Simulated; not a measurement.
# AsP: from a guess to a relaxed structure, part 2 of 2

Aim: relax a trial structure of AsP and see where it ends.

DFT PBE+D3(BJ), scalar-relativistic, plane waves, PAW. The steps go on from the part before.

**4. Changing settings: basis.precision f64, mp_grid.grid [5, 5, 2], eigensolver.kind davidson**

input.yaml reads:

```yaml
crystal:
  lattice:
    - [3.4184209895, -2.7e-09, 0.0]
    - [-1.7092104924, 2.9604394191, 0.0]
    - [0.0, 0.0, 10.3349421792]
  atoms:
    - { symbol: P, position: [0.3333333333, 0.6666666667, 0.004678929] }
    - { symbol: P, position: [0.6666666667, 0.3333333333, 0.504678929] }
    - { symbol: As, position: [0.6666666667, 0.3333333333, 0.132963711] }
    - { symbol: As, position: [0.3333333333, 0.6666666667, 0.632963711] }
basis:
  ecutwfc: 420
  precision: f64
kpoints:
  mp_grid: { grid: [5, 5, 2] }
hamiltonian:
  xc: pbe
  dispersion: d3bj
scf:
  occupations: { method: gaussian, width: 0.1 }
  eigensolver: { kind: davidson }
output:
  forces: true
  eigenvalues: true
  stress: true
```

Launch:

```
$ dft run input.yaml --threads 1 --pin off --max-ram 2048MiB --backend cpu --events-out ev --progress --plain --runs-dir out
```

Output:

```text
Warning: RAYON_NUM_THREADS=1 ignored (pool sized by the plan → 1); use --threads N
Engine: dft, x86_64-unknown-linux-gnu
Pseudopotentials: kind: paw
Pseudopotential: P, paw, valence charge 5, recommended cutoff 420 eV (normal), P.paw
Pseudopotential: As, paw, valence charge 15, recommended cutoff 420 eV (normal), As.paw
Functional definition: PBE
  parameter kappa = 0.804
  parameter beta = 0.06672455060314922
  exchange = pbe_x(kappa = kappa, mu = beta*pi^2/3)
  correlation = pbe_c(beta = beta)
Crystal: 4 atoms, lattice volume = 104.590 Å³
Basis set: ecut = 420 eV, 2039 PW (Γ), exchange–correlation on 48×48×144 points (8 copies of the dense FFT grid, shifted against one another)
Bands: 24, of which v1, the nominal top of the filled ones, is band 20 counted from 1 (19 counted from 0)
Symmetry: 12 space group operations
Space group: P63mc (ITA 186), of the structure as read, at distance tolerance 4.7e-5 Å
k-points: 10 of 50
Non-local potential: P, projectors of the file, l = 0: 2, l = 1: 2, l = 2: 2
Non-local potential: As, projectors of the file, l = 0: 2, l = 1: 2, l = 2: 3, l = 3: 1
PAW form: soft (Blöchl's): semilocal exchange-correlation on the pseudo side does not see the compensation charge
PAW one-centre angular grid: P, 110 points (default); XC on 64 Gauss nodes
PAW one-centre angular grid: As, 590 points (default); XC on 64 Gauss nodes
Initial density: superposition of atomic densities (neutral atoms: chi_scale 0, normalization atom), corrected by the library's trained network
Initial wavefunctions: pseudopotential atomic-orbital guess
Functional: x = pbe(κ = 0.804, μ = 0.2195149727645171), c = pbe(β = 0.06672455060314922)
SCF iter   1: F=—  HF=-11224.406921 eV  |F-HF|=—  |Δ(HF+E_count)|=         —  Δρ=2.00e-3  dr2=5.10e-3  ethr=1.77e-3  ⟨swp⟩=5.9  Hψ=997  notcnv=0
preconditioner: auto → Resta (q_TF=auto, 2.324 Å⁻¹)  ε∞=4.6  [insulator: Δε(μ)=0.833 eV  Ē_g=8.511 eV  σ=0.100 eV  W_gap=1.00  n_scr=24 (ndim 8)  ℏωp=16.2 eV  f_vac=0.131  D(μ)=0.00/eV (n_scr^D=0)  ε∞_Penn≈4.6]
SCF iter   2: F=—  HF=-11224.407017 eV  |F-HF|=—  |Δ(HF+E_count)|=   9.61e-5  Δρ=1.12e-3  dr2=1.61e-3  ethr=1.27e-5  ⟨swp⟩=3.4  Hψ=567  notcnv=0  defer=2
iter 3 solved again at ethr=2.58e-7 eV; its pass at ethr=4.03e-6 eV (dr2=1.03e-4 eV) is discarded
SCF iter   3: F=—  HF=-11224.407321 eV  |F-HF|=—  |Δ(HF+E_count)|=   3.04e-4  Δρ=2.64e-4  dr2=1.05e-4  ethr=2.58e-7  ⟨swp⟩=3.3  Hψ=1077  notcnv=0
SCF iter   4: F=—  HF=-11224.407264 eV  |F-HF|=—  |Δ(HF+E_count)|=   5.73e-5  Δρ=1.38e-4  dr2=1.81e-5  ethr=2.58e-7  ⟨swp⟩=3.4  Hψ=648  notcnv=0
SCF iter   5: F=—  HF=-11224.407268 eV  |F-HF|=—  |Δ(HF+E_count)|=   4.19e-6  Δρ=5.25e-5  dr2=3.49e-6  ethr=4.53e-8  ⟨swp⟩=3.0  Hψ=637  notcnv=0
SCF iter   6: F=—  HF=-11224.407267 eV  |F-HF|=—  |Δ(HF+E_count)|=   1.52e-6  Δρ=1.69e-5  dr2=3.45e-7  ethr=8.73e-9  ⟨swp⟩=3.0  Hψ=621  notcnv=0
SCF iter   7: F=-11224.407267 eV  HF=-11224.407267 eV  |F-HF|=5.88e-8  |Δ(HF+E_count)|=   1.39e-7  Δρ=7.88e-6  dr2=7.61e-8  ethr=8.63e-10  ⟨swp⟩=3.0  Hψ=519  notcnv=0
SCF 1 converged in 7 iterations: F = -11224.407267 eV  dr2 = 7.61e-8
  Residual-converged pass: ⟨swp⟩=3.5  Hψ=649  notcnv=0  max |occ|·‖R‖ = 6.1e-6 eV (tolerance 6.7e-6 eV)  dr2=7.22e-8  dr2_onsite=6.25e-8  max |Δocc| = 1.8e-12
SCF converged after 7 iterations
Free energy (F): -11224.407267 eV
Harris-Foulkes:  -11224.407267 eV  (|F-HF|=5.88e-8)
Internal energy: -11224.407267 eV  (E = F + TS)
E sigma→0 (E₀):  -11224.407267 eV
Fermi energy:    6.109310 eV
--- Per-component energies (eV) ---
  E_band       = -602.505766
  E_kinetic    = 343.636795
  E_local      = -5008.125605  (includes V_loc(G=0)·N_el)
  E_nonlocal   = -1272.737365
  E_hartree    = 2581.125610
  E_xc         = -279.907362
  E_vxc        = -277.788694  (∫ρ·V_xc dr)
  E_paw        = -4808.291117  (= ΣΔE_a)
  E_vpaw       = 450.266359  (= ΣTr[D̂ρ^β])
  E_aug_tail   = 0.000024  (compensation charges beyond the density's cutoff)
  E_ewald      = -2778.934675
  E_disp       = -1.173572  (pairwise vdW)
  E_smearing   = -0.000000  (= −TS)
  E_closure    = -0.000000  (closes the sum)
  Σ components = -11224.407267   (vs F -11224.407267, Δ=0.00e0)
--- Forces (eV/Å), atoms counted from 1 ---
  atom   1  P      0.00000000     0.00000000     0.05768298
  atom   2  P     -0.00000000    -0.00000000     0.05768298
  atom   3  As    -0.00000000    -0.00000000    -0.05764767
  atom   4  As     0.00000000     0.00000000    -0.05764767
  max |Σ_I F_I| component: 7.06e-5 eV/Å
--- Stress (GPa, compression-positive) ---
        0.523091       0.000000       0.000000
        0.000000       0.523091      -0.000000
        0.000000      -0.000000      -0.183423
  P = ⅓ Tr σ = 0.2876 GPa (2.876 kbar)
--- Band table (eV; the first three rows and the last of 10) ---
  k-point 0: bands = ["-29.9930", "-29.9930", "-29.9930", "-29.9930", "-29.9410", "-29.9410", "-29.9410", "-29.9410", "-29.9244", "-29.9244", "-8.8417", "-8.7804", "-2.0769", "-1.4234", "3.5321", "5.0739", "5.0739", "5.1139", "5.1139", "5.6798", "7.8100", "8.2279", "8.8072", "8.8072"]
  k-point 1: bands = ["-29.9930", "-29.9930", "-29.9930", "-29.9930", "-29.9410", "-29.9410", "-29.9410", "-29.9410", "-29.9244", "-29.9244", "-8.8114", "-8.8114", "-1.7788", "-1.7788", "4.4758", "4.4758", "5.0937", "5.0937", "5.0937", "5.0937", "8.1075", "8.1075", "8.8603", "8.8603"]
  k-point 2: bands = ["-29.9933", "-29.9933", "-29.9899", "-29.9899", "-29.9425", "-29.9424", "-29.9414", "-29.9414", "-29.9226", "-29.9226", "-8.2492", "-8.1876", "-1.8681", "-1.3407", "2.0376", "2.2685", "3.8798", "4.1148", "4.1584", "5.6863", "7.2414", "7.6779", "9.6791", "9.8706"]
  k-point 9: bands = ["-29.9914", "-29.9914", "-29.9856", "-29.9856", "-29.9446", "-29.9446", "-29.9429", "-29.9429", "-29.9190", "-29.9190", "-5.5572", "-5.5572", "-4.0036", "-4.0036", "0.7787", "0.7787", "2.4761", "2.4761", "3.5584", "3.5584", "7.5646", "7.5646", "9.5303", "9.5303"]
```

It took 2.3 s on 1 thread of Intel Xeon Platinum 8488C (Sapphire Rapids), shared host; peak memory 0.33 GiB.

| run | ending | energy change | pressure (GPa) | gap (eV) | force (eV/Å) | cycles | time |
| --- | --- | --- | --- | --- | --- | --- | --- |
| step 3 | converged | 0 | 0.0 | 0.70 | 0.00 | - | 2.8 min |
| variant | converged | +29.9 meV/atom | 0.3 | 0.85 | 0.06 | 7 | 2.3 s |

Changing the arithmetic precision, k-point mesh and solver moves the energy by +29.9 meV/atom, and the gap on the mesh goes from 0.70 to 0.85 eV and the largest force goes from 0.00 to 0.06 eV/Å. Sampling errors of the energy have no fixed sign. Of the settings changed, the mesh is the one that moves energies this far. A gap read on a mesh depends on which points the mesh holds, and a coarse mesh shifts the density too. The variant is not converged in its settings.

**5. What came out**

This closing draws on all 2 parts. Changes of volume or cell count from the first structure of part 1.

| quantity | value |
| --- | --- |
| symmetry at the end (tolerance 0.02 Å) | space group P6_3mc (No. 186) |
| conventional cell | a = 3.418 Å, b = 3.418 Å, c = 10.335 Å, α = 90.00°, β = 90.00°, γ = 120.00° |
| volume | 26.15 Å³/atom |
| energy over the elements, black P | +0.16 eV/atom |
| gap on the mesh | 0.70 eV |

**Reading.** The space group P6_3mc (No. 186) is kept, and the volume per atom grows by 0.9 % from the first guess. With a positive formation energy it can't be a ground state. No finished test with a distortion of lower symmetry is shown, so the end may be a saddle point.
